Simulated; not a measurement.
**Si: symmetry broken, then relaxed**

The task, for Si: break the symmetry and see whether a relaxation comes back and disturb the structure and relax it again.

Program: an electronic-structure code. Level of theory: DFT PBE, scalar-relativistic, plane waves, PAW. These are calculated values, not measurements.

2 further runs of the same task are left out: 2 set aside as unsound or not needed.

### Step 1. The starting structure

The structure is trigonal, space group R-3 (No. 148). Conventional cell: a = 9.444 Å, b = 9.444 Å, c = 5.663 Å, α = 90.00°, β = 90.00°, γ = 120.00°. Si (site symmetry 1) is surrounded by 4 Si at 2.36 to 2.39 Å. Si (site symmetry 3) has 4 Si at 2.38 to 2.42 Å as nearest neighbours.

Coordinates:

```
Si
1.0
     4.72207    2.72629    1.88753
    -4.72207    2.72629    1.88753
     0.00000   -5.45257    1.88753
Si
8
Direct
  0.01983 0.71792 0.52171
  0.98017 0.28208 0.47829
  0.71400 0.71400 0.71400
  0.28208 0.47829 0.98017
  0.47829 0.98017 0.28208
  0.71792 0.52171 0.01983
  0.28600 0.28600 0.28600
  0.52171 0.01983 0.71792
```

It goes back to an entry of the Materials Project, which need not be the stable form.

This cell was relaxed beforehand with the same method: volume 18.22 Å³/atom, gap on the mesh none (metal).

### Step 2. Zero of the scan

The input, input.yaml:

```yaml
crystal:
  lattice:
    - [4.722068071, 2.7262872719, 1.8875297745]
    - [-4.722068071, 2.7262872719, 1.8875297745]
    - [0.0, -5.4525745439, 1.8875297745]
  atoms:
    - { symbol: Si, position: [0.0198308878, 0.717921295, 0.5217069398] }
    - { symbol: Si, position: [0.9801691122, 0.282078705, 0.4782930602] }
    - { symbol: Si, position: [0.713996324, 0.713996324, 0.713996324] }
    - { symbol: Si, position: [0.282078705, 0.4782930602, 0.9801691122] }
    - { symbol: Si, position: [0.4782930602, 0.9801691122, 0.282078705] }
    - { symbol: Si, position: [0.717921295, 0.5217069398, 0.0198308878] }
    - { symbol: Si, position: [0.286003676, 0.286003676, 0.286003676] }
    - { symbol: Si, position: [0.5217069398, 0.0198308878, 0.717921295] }
basis:
  ecutwfc: 420
kpoints:
  mp_grid: { grid: [6, 6, 6] }
hamiltonian:
  xc: pbe
scf:
  occupations: { method: gaussian, width: 0.15 }
output:
  forces: true
  stress: true
  eigenvalues: true
  write_density: true
  write_potential: true
  elf: true
  volumetric_format: npy
```

Launch:

```sh
> dft run input.yaml --threads 2 --pin off --max-ram 5120MiB --backend cpu --events-out ev --progress --plain --runs-dir out
```

What it wrote (excerpt; [...] marks lines left out):

```text
Warning: RAYON_NUM_THREADS=2 ignored (pool sized by the plan → 2); use --threads N
[...]
Pseudopotentials: kind: paw
Pseudopotential: Si, paw, valence charge 4, recommended cutoff 420 eV (normal), Si.paw
Functional definition: PBE
[...]
Crystal: 8 atoms, lattice volume = 145.797 Å³
Basis set: ecut = 420 eV, 2875 PW (Γ), exchange–correlation on 80×80×80 points (8 copies of the dense FFT grid, shifted against one another)
Bands: 24, of which v1, the nominal top of the filled ones, is band 16 counted from 1 (15 counted from 0)
Symmetry: 6 space group operations
Space group: R-3 (ITA 148), of the structure as read, at distance tolerance 5.3e-5 Å
k-points: 40 of 216
[...]
SCF iter   1: F=—  HF=-5085.207717 eV  |F-HF|=—  |Δ(HF+E_count)|=         —  Δρ=2.34e-3  dr2=9.59e-3  ethr=1.77e-3  ⟨swp⟩=6.8  Hψ=5488  notcnv=0
[...]
SCF iter   6: F=-5085.207880 eV  HF=-5085.207880 eV  |F-HF|=5.66e-10  |Δ(HF+E_count)|=   4.08e-8  Δρ=9.95e-7  dr2=1.41e-9  ethr=3.13e-10  ⟨swp⟩=12.3  Hψ=6631  notcnv=0
[...]
SCF converged after 6 iterations
Free energy (F): -5085.207880 eV
[...]
E sigma→0 (E₀):  -5085.206808 eV
Entropy (-TS):   -0.002143 eV (-0.268 meV/atom)
Fermi energy:    7.514404 eV
[...]
--- Forces (eV/Å), atoms counted from 1 ---
  atom   1  Si    -0.00547892     0.00179868     0.00206794
  atom   2  Si     0.00547892    -0.00179868    -0.00206794
  atom   3  Si    -0.00000000     0.00000000    -0.00049614
  atom   4  Si    -0.00429717    -0.00384554    -0.00206794
  atom   5  Si    -0.00118175     0.00564422    -0.00206794
  atom   6  Si     0.00429717     0.00384554     0.00206794
  atom   7  Si     0.00000000    -0.00000000     0.00049614
  atom   8  Si     0.00118175    -0.00564422     0.00206794
[...]
--- Stress (GPa, compression-positive) ---
       -0.008058       0.000000      -0.000000
       -0.000000      -0.008058      -0.000000
       -0.000000      -0.000000       0.024172
  P = ⅓ Tr σ = 0.0027 GPa (0.027 kbar)
--- Band table (eV; the first three rows and the last of 40) ---
  k-point 0: bands = ["-5.1683", "-0.7811", "-0.3585", "-0.3585", "-0.1257", "1.0423", "1.0423", "1.1474", "2.6608", "2.6608", "3.2020", "3.5065", "3.5065", "6.1523", "6.1523", "6.7065", "9.2665", "9.4869", "9.4869", "11.5145", "11.5145", "12.0972", "12.3768", "12.3768"]
[...]
```

It took 4.7 s on 2 threads of Intel Xeon Platinum 8559C (Emerald Rapids), shared host; peak memory 0.5 GiB.

The maps below are laid out on this run's own conventional cell (a, b, c = 9.444, 9.444, 5.663 Å).

Density in a lattice plane of the grid's cell (edges 9.44 and 9.44 Å, at 0.086 of the third edge), which holds Si.

Ten even steps from '0' (0.06 e/Å³) to '9' (0.53 e/Å³):
```
211235898655554321000122
101135775432211000011221
000123333221000012232110
000001123321000135542100
110000135542112588631000
431000268753235897310023
642002588743346753100256
453113565322355410003531
763223332113554100026402
754322100136763101369758
555421001367764335898655
577520003531587756974223
698410025402999613631013
786310136547777336410014
653100124443346797310014
331000011110125996310013
221000000000036986410012
221000011000256225410001
221112233323573036300001
222224677555785563100012
```
Columns run along the first of these edges and rows up along the second, over one cell in 24 and 20 even steps from the bottom left corner. Atoms in the plane (fractional): Si at (0.93, 0.56), Si at (0.63, 0.07), Si at (0.44, 0.37).

ELF in the same plane.

Ten even steps from ' ' (0.06) to '@' (0.94):
```
======++++##@@@@@@****####**++==--..    ..--++++
::::::--++%%@@%%**======--::::..    ..::==++++--
      ::==++**==----::..        ..--==++**++--..
        ....::::====--..      --**####**++--    
::::..      ..==****++--....==%%@@@@%%**--    ::
**==::      ==##%%%%**==----##@@@@@@##--....==**
++++--..  ::**%%%%##**==--==##@@%%**::  ::**##++
::**==....==**##**++----==++**++--..  ::++++--::
**%%++----==++==::..::++####**::    ::**##==--::
@@##++----::..    ..++%%@@%%++::..--##@@@@**--##
##**++++--..    ..==**********++++##@@@@@@##**##
**%%%%##==..  ..====::::--%%@@%%==**@@@@##====++
%%@@@@%%--    --++------%%@@@@++----****::  ::++
@@@@%%++..  ..++**==--##@@@@##::==++**--    --##
%%##++::    ::**##****####**++##@@@@##::    ==##
**++--..    ..------::::::==%%@@@@@@##--  ..==**
**++--                  ..++%%@@%%****==....--++
++==--......::::--::....--**++--::==##==    ::==
++========++**####**==++####::----****::    ::==
++++++++****%%@@@@##**%%@@##----**++::    ..--==
```
Columns run along the first of these edges and rows up along the second, over one cell in 24 and 20 even steps from the bottom left corner. Atoms in the plane (fractional): Si at (0.93, 0.56), Si at (0.63, 0.07), Si at (0.44, 0.37).

Both are smooth fields of the valence electrons: close to the nuclei they are not physical.

Outside the cores ELF peaks at 0.95 on the Si–Si line, 1.1 Å from Si.

The reference gives a free energy of -5085.2079 eV, pressure 0.00 GPa, largest force 0.006 eV/Å and gap on the mesh none (metal).

### Step 3. Breaking the symmetry

All atoms moved at random, sigma 0.05 Å a component, cell strained at random, sigma 0.06. Displacements in the unstrained cell, with the mean shift removed:

| atom | ux (Å) | uy (Å) | uz (Å) |
| --- | --- | --- | --- |
| Si1 | -0.059 | -0.043 | 0.092 |
| Si2 | -0.031 | -0.067 | -0.083 |
| Si3 | 0.039 | 0.015 | -0.065 |
| Si4 | 0.003 | -0.053 | 0.077 |
| Si5 | -0.011 | 0.012 | -0.025 |
| Si6 | -0.008 | 0.050 | 0.049 |
| Si7 | 0.045 | 0.043 | -0.037 |
| Si8 | 0.020 | 0.043 | -0.008 |

Strain (xx, yy, zz, yz, xz, xy; engineering shear): (0.0561, -0.0648, -0.0805, -0.0494, 0.0710, 0.0669).

### Step 4. The disturbed cell, one point

The input, input.yaml:

```yaml
crystal:
  lattice:
    - [5.1450123418, 2.6608213379, 1.8359141134]
    - [-4.8286052443, 2.3449474267, 1.500590752]
    - [-0.1153512828, -5.1455838289, 1.8701968127]
  atoms:
    - { symbol: Si, position: [0.0272611502, 0.7377408392, 0.5431303149] }
    - { symbol: Si, position: [0.9581011572, 0.2665656227, 0.4718538832] }
    - { symbol: Si, position: [0.7075642649, 0.6992708396, 0.7005985759] }
    - { symbol: Si, position: [0.2927176905, 0.4882323106, 1.0001826348] }
    - { symbol: Si, position: [0.4735133514, 0.977696769, 0.2762951445] }
    - { symbol: Si, position: [0.7287880034, 0.5342119462, 0.0222974894] }
    - { symbol: Si, position: [0.2869223751, 0.2773172592, 0.2742936486] }
    - { symbol: Si, position: [0.5251320074, 0.0189644135, 0.7113483087] }
basis:
  ecutwfc: 420
kpoints:
  mp_grid: { grid: [6, 6, 6] }
hamiltonian:
  xc: pbe
scf:
  occupations: { method: gaussian, width: 0.15 }
output:
  forces: true
  stress: true
  eigenvalues: true
```

Launch:

```sh
> dft run input.yaml --threads 2 --pin off --max-ram 5120MiB --backend cpu --events-out ev --progress --plain --runs-dir out
```

What it wrote (excerpt; [...] marks lines left out):

```text
Warning: RAYON_NUM_THREADS=2 ignored (pool sized by the plan → 2); use --threads N
[...]
[... 3 set-up lines as earlier in the session ...]
[...]
Crystal: 8 atoms, lattice volume = 131.970 Å³
Basis set: ecut = 420 eV, 2573 PW (Γ), exchange–correlation on 90×80×80 points (8 copies of the dense FFT grid, shifted against one another)
Bands: 24, of which v1, the nominal top of the filled ones, is band 16 counted from 1 (15 counted from 0)
Symmetry: 1 space group operations
Space group: P1 (ITA 1), of the structure as read, at distance tolerance 5.1e-5 Å
k-points: 112 of 216 (time reversal used)
[...]
SCF iter   1: F=—  HF=-5083.195491 eV  |F-HF|=—  |Δ(HF+E_count)|=         —  Δρ=2.75e-3  dr2=1.04e-2  ethr=1.77e-3  ⟨swp⟩=7.2  Hψ=15946  notcnv=0
[...]
SCF iter   6: F=-5083.195724 eV  HF=-5083.195724 eV  |F-HF|=1.04e-8  |Δ(HF+E_count)|=   2.61e-8  Δρ=2.55e-6  dr2=1.87e-8  ethr=3.13e-10  ⟨swp⟩=8.9  Hψ=13054  notcnv=0
[...]
SCF converged after 6 iterations
Free energy (F): -5083.195724 eV
[...]
E sigma→0 (E₀):  -5083.186739 eV
Entropy (-TS):   -0.017969 eV (-2.246 meV/atom)
Fermi energy:    8.523857 eV
[...]
--- Forces (eV/Å), atoms counted from 1 ---
  atom   1  Si     0.09160136     0.50521788    -0.27208920
  atom   2  Si     1.30767336     0.86786093     1.49611192
  atom   3  Si    -1.45517724     0.83828289     1.79406439
  atom   4  Si     0.84721770     2.25980167    -2.18975530
  atom   5  Si    -2.06116754     0.67114068    -0.29742519
  atom   6  Si    -0.30567804    -1.55587573     0.62600404
  atom   7  Si     0.59863757    -2.46161025    -1.75427142
  atom   8  Si     0.97689714    -1.12482636     0.59737195
[...]
--- Stress (GPa, compression-positive) ---
        2.063423      -6.357649      -5.407013
       -6.357649      16.923191       0.387181
       -5.407013       0.387181      21.409061
  P = ⅓ Tr σ = 13.4652 GPa (134.652 kbar)
--- Band table (eV; the first three rows and the last of 112) ---
[... band rows left out ...]
[...]
```

It took 12 s on 2 threads of Intel Xeon Platinum 8559C (Emerald Rapids), shared host; peak memory 0.61 GiB.

### Step 5. Variant: scf.algorithm density_mixing, chi_scale 0.3

Changes to input.yaml since step 4:

```diff
@@ -22,5 +22,7 @@
   occupations: { method: gaussian, width: 0.15 }
+  algorithm: density_mixing
+  initial_density: { chi_scale: 0.3 }
 output:
   forces: true
+  eigenvalues: true
   stress: true
-  eigenvalues: true
```

Launch:

```sh
> dft run input.yaml --threads 2 --pin off --max-ram 5120MiB --backend cpu --events-out ev --progress --plain --runs-dir out
```

What it wrote (excerpt; [...] marks lines left out):

```text
Warning: RAYON_NUM_THREADS=2 ignored (pool sized by the plan → 2); use --threads N
[...]
[... 3 set-up lines as earlier in the session ...]
[...]
Crystal: 8 atoms, lattice volume = 131.970 Å³
Basis set: ecut = 420 eV, 2573 PW (Γ), exchange–correlation on 90×80×80 points (8 copies of the dense FFT grid, shifted against one another)
Bands: 24, of which v1, the nominal top of the filled ones, is band 16 counted from 1 (15 counted from 0)
[... 2 set-up lines as earlier in the session ...]
k-points: 112 of 216 (time reversal used)
[...]
SCF iter   1: F=—  HF=-5084.059390 eV  |F-HF|=—  |Δ(HF+E_count)|=         —  Δρ=5.04e-2  dr2=3.38e0  ethr=3.10e-3  ⟨swp⟩=7.1  Hψ=15757  notcnv=0
[...]
SCF iter   7: F=-5083.195724 eV  HF=-5083.195724 eV  |F-HF|=5.22e-9  |Δ(HF+E_count)|=   1.63e-7  Δρ=5.35e-6  dr2=6.33e-8  ethr=3.13e-10  ⟨swp⟩=10.9  Hψ=13970  notcnv=0
[...]
SCF converged after 7 iterations
Free energy (F): -5083.195724 eV
[...]
E sigma→0 (E₀):  -5083.186739 eV
Entropy (-TS):   -0.017969 eV (-2.246 meV/atom)
Fermi energy:    8.523864 eV
[...]
--- Forces (eV/Å), atoms counted from 1 ---
  atom   1  Si     0.09159348     0.50522590    -0.27209130
  atom   2  Si     1.30769542     0.86787010     1.49612130
  atom   3  Si    -1.45521204     0.83828234     1.79411046
  atom   4  Si     0.84723048     2.25987859    -2.18979841
  atom   5  Si    -2.06116947     0.67120508    -0.29740920
  atom   6  Si    -0.30570532    -1.55591694     0.62603883
  atom   7  Si     0.59866552    -2.46165451    -1.75431465
  atom   8  Si     0.97690044    -1.12488074     0.59737096
[...]
--- Stress (GPa, compression-positive) ---
        2.063403      -6.357740      -5.407086
       -6.357740      16.923268       0.387176
       -5.407086       0.387176      21.409197
  P = ⅓ Tr σ = 13.4653 GPa (134.653 kbar)
--- Band table (eV; the first three rows and the last of 112) ---
[... band rows left out ...]
[...]
```

Wall time 13 s (2 threads of Intel Xeon Platinum 8559C (Emerald Rapids), shared host); peak memory 0.6 GiB.

| run | ending | energy change | pressure (GPa) | gap (eV) | force (eV/Å) | cycles | time |
| --- | --- | --- | --- | --- | --- | --- | --- |
| step 4 | converged | 0 | 13.5 | 0.00 | 3.26 | 6 | 12 s |
| variant | converged | 0.0 meV/atom | 13.5 | 0.00 | 3.26 | 7 | 13 s |

With the changed solver and start the energy agrees within 0.5 meV/atom. Cost: 7 SCF cycles against 6.

### Step 6. Relaxing from there

Changes to input.yaml since step 4:

```diff
@@ -26 +26,5 @@
   eigenvalues: true
+relax:
+  adjacent_minimum: "off"
+  f_tol: 0.01
+  max_steps: 80
```

Launch:

```sh
> dft run input.yaml --threads 2 --pin off --max-ram 5120MiB --backend cpu --events-out ev --progress --plain --runs-dir out
```

What it wrote (excerpt; [...] marks lines left out):

```text
Warning: output.stress: scf.convergence.dr2_threshold = 1e-7 eV (the SCF's general default) is looser than the 8e-10 eV advised for a printed stress (1e-10 eV for each atom of the cell: 8). What an SCF threshold leaves in a stress goes as its square root, and in the free energy as the [...]
Warning: RAYON_NUM_THREADS=2 ignored (pool sized by the plan → 2); use --threads N
[...]
[... 3 set-up lines as earlier in the session ...]
[...]
Crystal: 8 atoms, lattice volume = 131.970 Å³
Basis set: ecut = 420 eV, 2573 PW (Γ), exchange–correlation on 90×80×80 points (8 copies of the dense FFT grid, shifted against one another)
Bands: 24, of which v1, the nominal top of the filled ones, is band 16 counted from 1 (15 counted from 0)
[... 2 set-up lines as earlier in the session ...]
k-points: 112 of 216 (time reversal used)
[...]
--- Stress (GPa, compression-positive) ---
        1.764480      -3.587432      -3.682172
       -3.587432       9.789345       0.049578
       -3.682172       0.049578      12.369014
  P = ⅓ Tr σ = 7.9743 GPa (79.743 kbar)
--- Band table (eV; the first three rows and the last of 112) ---
[... band rows left out ...]
[...]
--- Relaxed structure (6 steps of the walk, 6 accepted, 0 SCFs on fresh bases) ---
  F+E_penalty+E_count = -5084.14572620 eV   max|allowed force component| = 1.288e-3 eV/Å
  atoms:
    - { symbol: Si, position: [0.04010316334525976, 0.7393025643501965, 0.54472940880514] }
    - { symbol: Si, position: [0.95981252455913, 0.2604333198980189, 0.45528855461160306] }
    - { symbol: Si, position: [0.7310139282376227, 0.7424726142140439, 0.717310910773222] }
    - { symbol: Si, position: [0.2730194894240925, 0.4453406567265158, 0.95923914516441] }
    - { symbol: Si, position: [0.44912246259776967, 0.9611430074311621, 0.25938858666798337] }
    - { symbol: Si, position: [0.727028128150279, 0.554669820538066, 0.040821587893055566] }
    - { symbol: Si, position: [0.2691303535185036, 0.2577631981289144, 0.2828841783755529] }
    - { symbol: Si, position: [0.5507699502673434, 0.038874818713083126, 0.7403376277090339] }
```

Run time: 70 s. Hardware: 2 threads of Intel Xeon Platinum 8559C (Emerald Rapids), shared host; peak memory 0.66 GiB.

The steps of the relaxation:

```
step  E - E(step 1) (eV/cell)  largest force component (eV/Å)
   1                   0.0000                          2.4616
   2                  -0.8392                          0.7355
   3                  -0.9408                          0.1800
   4                  -0.9442                          0.0748
   5                  -0.9499                          0.0117
   6                  -0.9500                          0.0013
```

Step 1 is the start.

### Step 7. Breaking the symmetry

Cell sheared at random, sigma 0.1, atoms nudged by 0.01 Å. Displacements in the unstrained cell, with the mean shift removed:

| atom | ux (Å) | uy (Å) | uz (Å) |
| --- | --- | --- | --- |
| Si1 | 0.007 | 0.004 | -0.006 |
| Si2 | 0.015 | 0.001 | -0.008 |
| Si3 | 0.015 | 0.017 | -0.003 |
| Si4 | 0.002 | -0.001 | 0.026 |
| Si5 | -0.008 | -0.005 | -0.006 |
| Si6 | -0.011 | -0.009 | 0.004 |
| Si7 | -0.014 | -0.009 | 0.002 |
| Si8 | -0.006 | 0.002 | -0.009 |

Strain (xx, yy, zz, yz, xz, xy; engineering shear): (0.0045, -0.0151, 0.0107, -0.1142, 0.0445, -0.0805).

### Step 8. Single point of the disturbed structure

The input, input.yaml:

```yaml
crystal:
  lattice:
    - [4.6755196601, 2.3872745567, 1.857183033]
    - [-4.8108453062, 2.7672420913, 1.6469168184]
    - [0.2613987145, -5.4777505041, 2.2189185067]
  atoms:
    - { symbol: Si, position: [0.0197037397, 0.7163342037, 0.5200860708] }
    - { symbol: Si, position: [0.9804429701, 0.2791061344, 0.4768028762] }
    - { symbol: Si, position: [0.7160850906, 0.7128499403, 0.7113265001] }
    - { symbol: Si, position: [0.2867751193, 0.482513537, 0.9848779105] }
    - { symbol: Si, position: [0.4761132316, 0.9797328709, 0.2816533246] }
    - { symbol: Si, position: [0.7169665708, 0.5230814884, 0.0216696488] }
    - { symbol: Si, position: [0.2842781649, 0.2873016447, 0.287405586] }
    - { symbol: Si, position: [0.5196351131, 0.0190801805, 0.7161780829] }
basis:
  ecutwfc: 420
kpoints:
  mp_grid: { grid: [6, 6, 6] }
hamiltonian:
  xc: pbe
scf:
  occupations: { method: gaussian, width: 0.15 }
output:
  forces: true
  stress: true
  eigenvalues: true
```

Launch:

```sh
> dft run input.yaml --threads 2 --pin off --max-ram 5120MiB --backend cpu --events-out ev --progress --plain --runs-dir out
```

What it wrote (excerpt; [...] marks lines left out):

```text
Warning: RAYON_NUM_THREADS=2 ignored (pool sized by the plan → 2); use --threads N
[...]
[... 3 set-up lines as earlier in the session ...]
[...]
Crystal: 8 atoms, lattice volume = 144.999 Å³
Basis set: ecut = 420 eV, 2837 PW (Γ), exchange–correlation on 80×80×80 points (8 copies of the dense FFT grid, shifted against one another)
Bands: 24, of which v1, the nominal top of the filled ones, is band 16 counted from 1 (15 counted from 0)
[... 1 set-up line as earlier in the session ...]
Space group: P1 (ITA 1), of the structure as read, at distance tolerance 5.3e-5 Å
k-points: 112 of 216 (time reversal used)
[...]
SCF iter   1: F=—  HF=-5084.338773 eV  |F-HF|=—  |Δ(HF+E_count)|=         —  Δρ=2.53e-3  dr2=1.04e-2  ethr=1.77e-3  ⟨swp⟩=6.8  Hψ=15523  notcnv=0
[...]
SCF iter   7: F=-5084.338859 eV  HF=-5084.338859 eV  |F-HF|=5.65e-9  |Δ(HF+E_count)|=   2.01e-8  Δρ=1.69e-6  dr2=1.06e-8  ethr=3.13e-10  ⟨swp⟩=9.0  Hψ=11806  notcnv=0
[...]
SCF converged after 7 iterations
Free energy (F): -5084.338859 eV
[...]
E sigma→0 (E₀):  -5084.333573 eV
Entropy (-TS):   -0.010572 eV (-1.321 meV/atom)
Fermi energy:    7.465016 eV
[...]
--- Forces (eV/Å), atoms counted from 1 ---
  atom   1  Si     0.22248575     0.77681538    -0.67534554
  atom   2  Si    -0.37067612    -1.00644122     0.65265410
  atom   3  Si    -0.86719702    -0.82058116    -0.11169490
  atom   4  Si    -0.49902854    -0.46208495    -1.05347289
  atom   5  Si    -0.44395130    -0.35685300     0.08817012
  atom   6  Si     0.60180827     0.61092714     0.68857779
  atom   7  Si     0.88249675     0.80702648     0.14096764
  atom   8  Si     0.47406161     0.45119135     0.27014182
[...]
--- Stress (GPa, compression-positive) ---
        2.649484       8.707781      -1.211368
        8.707781       3.321174       8.205650
       -1.211368       8.205650       0.345666
  P = ⅓ Tr σ = 2.1054 GPa (21.054 kbar)
--- Band table (eV; the first three rows and the last of 112) ---
[... band rows left out ...]
[...]
```

Wall time 14 s (2 threads of Intel Xeon Platinum 8559C (Emerald Rapids), shared host); peak memory 0.62 GiB.

(Part 1 of 2 ends here.)
